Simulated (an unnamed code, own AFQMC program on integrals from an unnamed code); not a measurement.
# The boron atom (doublet): quantum Monte Carlo beside coupled cluster, def2-TZVP

How near does AFQMC come to the top of the ladder for the boron atom (doublet)?

Computed with the unnamed code, Gaussian basis, and an in-house AFQMC program on its integrals; all values are calculated. Level: def2-TZVP, frozen cores.

The runs, in order: Full CI; PBE (unrestricted); r2SCAN (unrestricted); PBE0 (unrestricted); B3LYP (unrestricted); wB97M-V (unrestricted); B2PLYP (unrestricted); CCSD(T) on UHF; Full CI; Full CI (quartet); Phaseless AFQMC, CISD trial on UHF; Phaseless AFQMC, single-determinant trial on UHF; Free-projection AFQMC, CISD trial on UHF.

## 1. The atom

A free atom, in its lowest state of this spin that the program finds.

1 atom, charge 0, spin multiplicity 2.

## 2. Full CI

in.yaml

```yaml
crystal:
  periodic: [false, false, false]
  atoms:
    - {symbol: B, position_ang: [0.000000, 0.000000, 0.000000]}
basis:
  gaussian: {orbitals: def2-TZVP}
magnetization: {spin_polarized: false, initial_magnetization: 1}
correlation: {method: fci, electrons: outside_noble_gas}
```

The run is started by

```
> dft run in.yaml --threads 1 --pin off --events-out ev --progress --plain --max-ram 24576MiB --backend cuda --devices 0, --max-vram 18GiB
```

Log:

```text
Functional definition: HF
  name "HF"
  cite "Fock, Z. Phys. 61, 126 (1930) doi:10.1007/BF01340294"
  parent pbe
  exchange = exact_x
  correlation = 0
290 factors; integrals over basis functions are off by at most 4.9e-8 eV
mean field evaluation 1: about -666.9630 eV, gradient 3.9e0 eV
mean field evaluation 2: about -666.9630 eV, gradient 3.9e0 eV
mean field evaluation 4: about -667.4434 eV, gradient 9.1e-1 eV
mean field evaluation 8: about -667.4515 eV, gradient 2.3e-4 eV
mean field evaluation 16: about -667.4515 eV, gradient 8.6e-5 eV
mean field evaluation 32: about -667.4515 eV, gradient 3.1e-6 eV
mean field -667.45150492 eV, -24.5283903910 hartree, gradient 3.1e-6 eV, S^2 0.750000; 3 other end points of the search recorded, 0 dependent functions left out
1 core orbitals not correlated: weight in the atoms' cores, before any rotation towards them, 1.000 or more for the frozen orbitals, at most 0.000 for the correlated occupied ones
reference -667.45150492 eV, -24.5283903910 hartree; 2, 1 occupied and 28, 29 virtual orbitals, 290 factors
state -669.35414220 eV, -24.5983110213 hartree
Total energy: -669.35414220 eV, -24.5983110213 hartree
```

It took 4.8 s on 1 × NVIDIA H100 80GB HBM3 with 1 thread of AMD EPYC 7R13 (Zen 3), shared host.

From the report: 1,675 determinants, symmetry B3u.

## 3. PBE (unrestricted)

in.yaml

```yaml
crystal:
  periodic: [false, false, false]
  atoms:
    - {symbol: B, position_ang: [0.000000, 0.000000, 0.000000]}
basis:
  gaussian: {orbitals: def2-TZVP}
magnetization: {spin_polarized: true, initial_magnetization: 1}
hamiltonian: {xc: {name: PBE}}
output: {orbitals: {seedname: orbitals}}
```

The run is started by

```
> dft run in.yaml --threads 1 --pin off --events-out ev --progress --plain --max-ram 8192MiB --backend cpu
```

Log:

```text
Functional definition: PBE
  name "PBE"
  cite "Perdew, Burke & Ernzerhof, Phys. Rev. Lett. 77, 3865 (1996) doi:10.1103/PhysRevLett.77.3865"
  parent pbe
  parameter kappa = 0.804
  parameter beta = 0.06672455060314922
  exchange = pbe_x(kappa = kappa, mu = beta*pi^2/3)
  correlation = pbe_c(beta = beta)
169 factors; their error is unknown
mean field evaluation 1: about -669.5615 eV, gradient 3.5e0 eV
mean field evaluation 2: about -669.6516 eV, gradient 1.6e0 eV
mean field evaluation 4: about -669.6764 eV, gradient 1.8e-2 eV
mean field evaluation 8: about -669.6744 eV, gradient 5.2e-4 eV
mean field evaluation 16: about -669.6744 eV, gradient 6.8e-4 eV
mean field -669.67443741 eV, -24.6100816532 hartree, gradient 2.0e-5 eV, S^2 0.753232; 2 other end points of the search recorded, 0 dependent functions left out
reference -669.67446552 eV, -24.6100826861 hartree; 3, 2 occupied and 28, 29 virtual orbitals, 169 factors
Total energy: -669.67446552 eV, -24.6100826861 hartree
```

Run time: 0.39 s. Hardware: 1 thread of AMD EPYC 7R13 (Zen 3), shared host.

From the report: ⟨S²⟩ of the determinant 0.753 (pure doublet: 0.75).

## 4. r2SCAN (unrestricted)

in.yaml: that of step 3 with these lines changed.

```diff
@@ -7,3 +7,2 @@
 magnetization: {spin_polarized: true, initial_magnetization: 1}
-hamiltonian: {xc: {name: PBE}}
-output: {orbitals: {seedname: orbitals}}
+hamiltonian: {xc: {name: r2SCAN}}
```

Same command.

Log:

```text
Functional definition: r2SCAN
  name "r2SCAN"
  cite "Furness, Kaplan, Ning, Perdew & Sun, J. Phys. Chem. Lett. 11, 8208 (2020) doi:10.1021/acs.jpclett.0c02405"
  cite "Furness, Kaplan, Ning, Perdew & Sun, J. Phys. Chem. Lett. 11, 9248 (2020) doi:10.1021/acs.jpclett.0c03077"
  parent r2scan
  parameter k0 = 0.174
  parameter k1 = 0.065
  parameter a1 = 4.9479
  exchange = r2scan_x(k0 = k0, k1 = k1, a1 = a1)
  correlation = r2scan_c
169 factors; their error is unknown
mean field evaluation 1: about -670.2989 eV, gradient 3.6e0 eV
mean field evaluation 2: about -670.3946 eV, gradient 9.0e-1 eV
mean field evaluation 4: about -670.4019 eV, gradient 1.6e-2 eV
mean field evaluation 8: about -670.4000 eV, gradient 1.4e-3 eV
mean field evaluation 16: about -670.4093 eV, gradient 6.4e-4 eV
mean field evaluation 32: about -670.3540 eV, gradient 6.2e-1 eV
mean field -670.40002475 eV, -24.6367464959 hartree, gradient 2.5e-5 eV, S^2 0.757362; 4 other end points of the search recorded, 0 dependent functions left out
reference -670.40003761 eV, -24.6367469688 hartree; 3, 2 occupied and 28, 29 virtual orbitals, 169 factors
Total energy: -670.40003761 eV, -24.6367469688 hartree
```

Run time: 0.85 s. Hardware: 1 thread of AMD EPYC 7R13 (Zen 3), shared host.

From the report: ⟨S²⟩ of the determinant 0.757 (pure doublet: 0.75).

## 5. PBE0 (unrestricted)

in.yaml: that of step 4 with these lines changed.

```diff
@@ -7,2 +7,3 @@
 magnetization: {spin_polarized: true, initial_magnetization: 1}
-hamiltonian: {xc: {name: r2SCAN}}
+hamiltonian: {xc: {name: PBE0}}
+output: {orbitals: {seedname: orbitals}}
```

The command is unchanged.

Log:

```text
Functional definition: PBE0
  name "PBE0"
  cite "Adamo & Barone, J. Chem. Phys. 110, 6158 (1999) doi:10.1063/1.478522"
  cite "Perdew, Burke & Ernzerhof, Phys. Rev. Lett. 77, 3865 (1996) doi:10.1103/PhysRevLett.77.3865"
  parent pbe
  parameter a = 0.25
  parameter kappa = 0.804
  parameter beta = 0.06672455060314922
  exchange = (1 - a)*pbe_x(kappa = kappa, mu = beta*pi^2/3) + a*exact_x
  correlation = pbe_c(beta = beta)
169 factors; their error is unknown
mean field evaluation 1: about -669.8241 eV, gradient 2.9e0 eV
mean field evaluation 2: about -669.8941 eV, gradient 6.5e-1 eV
mean field evaluation 4: about -669.8985 eV, gradient 9.7e-3 eV
mean field evaluation 8: about -669.8974 eV, gradient 7.1e-4 eV
mean field -669.89741280 eV, -24.6182758475 hartree, gradient 4.6e-6 eV, S^2 0.754175; 0 other end points of the search recorded, 0 dependent functions left out
reference -669.89743460 eV, -24.6182766488 hartree; 3, 2 occupied and 28, 29 virtual orbitals, 169 factors
Total energy: -669.89743460 eV, -24.6182766488 hartree
```

Run time: 0.25 s. Hardware: 1 thread of AMD EPYC 7R13 (Zen 3), shared host.

From the report: ⟨S²⟩ of the determinant 0.754 (pure doublet: 0.75).

## 6. B3LYP (unrestricted)

in.yaml: that of step 5 with these lines changed.

```diff
@@ -7,3 +7,2 @@
 magnetization: {spin_polarized: true, initial_magnetization: 1}
-hamiltonian: {xc: {name: PBE0}}
-output: {orbitals: {seedname: orbitals}}
+hamiltonian: {xc: {name: B3LYP}}
```

Same command.

Log:

```text
Functional definition: B3LYP
  name "B3LYP"
  cite "Stephens, Devlin, Chabalowski & Frisch, J. Phys. Chem. 98, 11623 (1994) doi:10.1021/j100096a001"
  cite "Becke, Phys. Rev. A 38, 3098 (1988) doi:10.1103/PhysRevA.38.3098"
  cite "Lee, Yang & Parr, Phys. Rev. B 37, 785 (1988) doi:10.1103/PhysRevB.37.785"
  cite "Vosko, Wilk & Nusair, Can. J. Phys. 58, 1200 (1980) doi:10.1139/p80-159"
  parameter a0 = 0.2
  parameter ax = 0.72
  parameter ac = 0.81
  exchange = (1 - a0 - ax)*slater_x + ax*b88_x + a0*exact_x
  correlation = (1 - ac)*vwn_rpa_c + ac*lyp_c
169 factors; their error is unknown
mean field evaluation 1: about -671.0644 eV, gradient 3.0e0 eV
mean field evaluation 2: about -671.1347 eV, gradient 8.2e-1 eV
mean field evaluation 4: about -671.1407 eV, gradient 9.8e-3 eV
mean field evaluation 8: about -671.1393 eV, gradient 5.3e-4 eV
mean field -671.13928650 eV, -24.6639138642 hartree, gradient 1.3e-5 eV, S^2 0.753484; 0 other end points of the search recorded, 0 dependent functions left out
reference -671.13943837 eV, -24.6639194455 hartree; 3, 2 occupied and 28, 29 virtual orbitals, 169 factors
Total energy: -671.13943837 eV, -24.6639194455 hartree
```

It took 0.36 s on 1 thread of AMD EPYC 7R13 (Zen 3), shared host.

From the report: ⟨S²⟩ of the determinant 0.753 (pure doublet: 0.75).

## 7. wB97M-V (unrestricted)

in.yaml: that of step 6 with these lines changed.

```diff
@@ -7,2 +7,3 @@
 magnetization: {spin_polarized: true, initial_magnetization: 1}
-hamiltonian: {xc: {name: B3LYP}}
+hamiltonian: {xc: {name: wB97M-V}}
+output: {orbitals: {seedname: orbitals}}
```

The command is unchanged.

Log:

```text
Functional definition: wB97M-V
  name "wB97M-V"
  cite "Mardirossian & Head-Gordon, J. Chem. Phys. 144, 214110 (2016) doi:10.1063/1.4952647"
  cite "Becke, J. Chem. Phys. 107, 8554 (1997) doi:10.1063/1.475007"
  cite "Vydrov & Van Voorhis, J. Chem. Phys. 133, 244103 (2010) doi:10.1063/1.3521275"
  # Of w^i u^j: cxij and so on, Table III.
  parameter omega = 0.3/bohr
  parameter cx = 0.15
  parameter cx01 = 1.007
  parameter cx10 = 0.259
  parameter css00 = 0.443
  parameter css04 = -1.437
  parameter css10 = -4.535
  parameter css20 = -3.390
  parameter css43 = 4.278
  parameter cos00 = 1.000
  parameter cos10 = 1.358
  parameter cos20 = 2.924
  parameter cos21 = -8.812
  parameter cos60 = -1.390
  parameter cos61 = 9.142
  parameter b = 6.0
  parameter c = 0.01
  gx(w, u) = 1 - cx + cx01*u + cx10*w
  gss(w, u) = css00 + css04*u^4 + css10*w + css20*w^2 + css43*w^4*u^3
  gos(w, u) = cos00 + cos10*w + (cos20 + cos21*u)*w^2 + (cos60 + cos61*u)*w^6
  exchange = spin_sum(e_x_unif_sr(omega)*gx(b97_w, b97_u_x)) + cx*exact_x_sr(omega) + exact_x_lr(omega)
  correlation = spin_sum(e_c_pw_mod_same_spin*gss(b97_w, b97_u_same))
      + integral(e_c_pw_mod_opposite_spin*gos(b97_w_opposite, b97_u_opposite)) + vv10(b, c)
169 factors; their error is unknown
46 factors; integrals over basis functions are off by at most 7.4e-5 eV
mean field evaluation 1: about -670.6965 eV, gradient 1.9e0 eV
mean field evaluation 2: about -670.7432 eV, gradient 6.0e-1 eV
mean field evaluation 4: about -670.7517 eV, gradient 2.7e-2 eV
mean field evaluation 8: about -670.7505 eV, gradient 1.1e-3 eV
mean field -670.75045830 eV, -24.6496246916 hartree, gradient 1.3e-5 eV, S^2 0.750920; 0 other end points of the search recorded, 0 dependent functions left out
reference -670.75048759 eV, -24.6496257680 hartree; 3, 2 occupied and 28, 29 virtual orbitals, 169 factors
Total energy: -670.75048759 eV, -24.6496257680 hartree
```

It took 0.52 s on 1 thread of AMD EPYC 7R13 (Zen 3), shared host.

From the report: ⟨S²⟩ of the determinant 0.751 (pure doublet: 0.75).

## 8. B2PLYP (unrestricted)

in.yaml: that of step 7 with these lines changed.

```diff
@@ -7,3 +7,3 @@
 magnetization: {spin_polarized: true, initial_magnetization: 1}
-hamiltonian: {xc: {name: wB97M-V}}
-output: {orbitals: {seedname: orbitals}}
+hamiltonian: {xc: {name: B2PLYP}}
+correlation: {electrons: outside_noble_gas}
```

Same command.

Log:

```text
Functional definition: B2PLYP
  name "B2PLYP"
  cite "Grimme, J. Chem. Phys. 124, 034108 (2006) doi:10.1063/1.2148954"
  cite "Becke, Phys. Rev. A 38, 3098 (1988) doi:10.1103/PhysRevA.38.3098"
  cite "Lee, Yang & Parr, Phys. Rev. B 37, 785 (1988) doi:10.1103/PhysRevB.37.785"
  parameter a = 0.53
  parameter c = 0.27
  exchange = (1 - a)*b88_x + a*exact_x
  correlation = (1 - c)*lyp_c + c*(mp2_os + mp2_ss)
190 factors; integrals over basis functions are off by at most 9.3e-5 eV
mean field evaluation 1: about -669.8094 eV, gradient 3.1e0 eV
mean field evaluation 2: about -669.8096 eV, gradient 3.1e0 eV
mean field evaluation 4: about -669.9452 eV, gradient 7.8e-2 eV
mean field evaluation 8: about -669.9453 eV, gradient 3.6e-3 eV
mean field -669.94530267 eV, -24.6200357679 hartree, gradient 2.7e-6 eV, S^2 0.755676; 0 other end points of the search recorded, 0 dependent functions left out
1 core orbitals not correlated: weight in the atoms' cores, before any rotation towards them, 1.000 or more for the frozen orbitals, at most 0.000 for the correlated occupied ones
reference -669.94539979 eV, -24.6200393371 hartree; 2, 1 occupied and 28, 29 virtual orbitals, 190 factors
second order -1.55359595 eV of doubles, -0.00000000 eV of singles
Total energy: -670.36487070 eV, -24.6354546086 hartree
```

Run time: 0.27 s. Hardware: 1 thread of AMD EPYC 7R13 (Zen 3), shared host.

From the report: ⟨S²⟩ of the determinant 0.756 (pure doublet: 0.75).

## 9. CCSD(T) on UHF

in.yaml

```yaml
crystal:
  periodic: [false, false, false]
  atoms:
    - {symbol: B, position_ang: [0.000000, 0.000000, 0.000000]}
basis:
  gaussian: {orbitals: def2-TZVP}
magnetization: {spin_polarized: true, initial_magnetization: 1}
correlation: {method: ccsd_t, electrons: outside_noble_gas, hamiltonian_folder: ham}
```

The run is started by

```
> dft run in.yaml --threads 1 --pin off --events-out ev --progress --plain --max-ram 24576MiB --backend cuda --devices 0, --max-vram 18GiB
```

Log:

```text
Functional definition: HF
  name "HF"
  cite "Fock, Z. Phys. 61, 126 (1930) doi:10.1007/BF01340294"
  parent pbe
  exchange = exact_x
  correlation = 0
190 factors; integrals over basis functions are off by at most 9.3e-5 eV
mean field evaluation 1: about -667.1458 eV, gradient 4.5e0 eV
mean field evaluation 2: about -667.1460 eV, gradient 4.5e0 eV
mean field evaluation 4: about -667.5550 eV, gradient 4.0e-1 eV
mean field evaluation 8: about -667.5588 eV, gradient 9.0e-4 eV
mean field evaluation 16: about -667.5588 eV, gradient 3.2e-2 eV
mean field evaluation 32: about -667.2914 eV, gradient 1.8e0 eV
mean field evaluation 64: about -667.4714 eV, gradient 2.1e0 eV
mean field -667.55878248 eV, -24.5323327685 hartree, gradient 1.2e-6 eV, S^2 0.760708; 6 other end points of the search recorded, 0 dependent functions left out
1 core orbitals not correlated: weight in the atoms' cores, before any rotation towards them, 1.000 or more for the frozen orbitals, at most 0.000 for the correlated occupied ones
reference -667.55878248 eV, -24.5323327685 hartree; 2, 1 occupied and 28, 29 virtual orbitals, 190 factors
second order -1.18376385 eV of doubles, -0.00000000 eV of singles
cycle   1  -1.50438561 eV  change   -3.2e-1 eV  update   6.0e-2
cycle   2  -1.73161617 eV  change   -2.3e-1 eV  update   3.0e-2
cycle   3  -1.74609373 eV  change   -1.4e-2 eV  update   6.0e-3
cycle   4  -1.74955886 eV  change   -3.5e-3 eV  update   1.1e-3
cycle   5  -1.74823832 eV  change    1.3e-3 eV  update   2.0e-4
cycle   6  -1.74870070 eV  change   -4.6e-4 eV  update   6.5e-5
cycle   7  -1.74856967 eV  change    1.3e-4 eV  update   1.9e-5
cycle   8  -1.74858825 eV  change   -1.9e-5 eV  update   4.2e-6
cycle   9  -1.74858992 eV  change   -1.7e-6 eV  update   1.1e-6
perturbative correction -0.03575839 eV, -0.0013140964 hartree
Total energy: -669.34313079 eV, -24.5979063594 hartree
```

It took 6 s on 1 × NVIDIA H100 80GB HBM3 with 1 thread of AMD EPYC 7R13 (Zen 3), shared host.

From the report: ⟨S²⟩ of the determinant 0.761 (pure doublet: 0.75); correlation -1.7843 eV; T1 0.014; largest double amplitude 0.11.

This run also writes the integrals to the folder ham.

(Continued in part 2 of 2.)
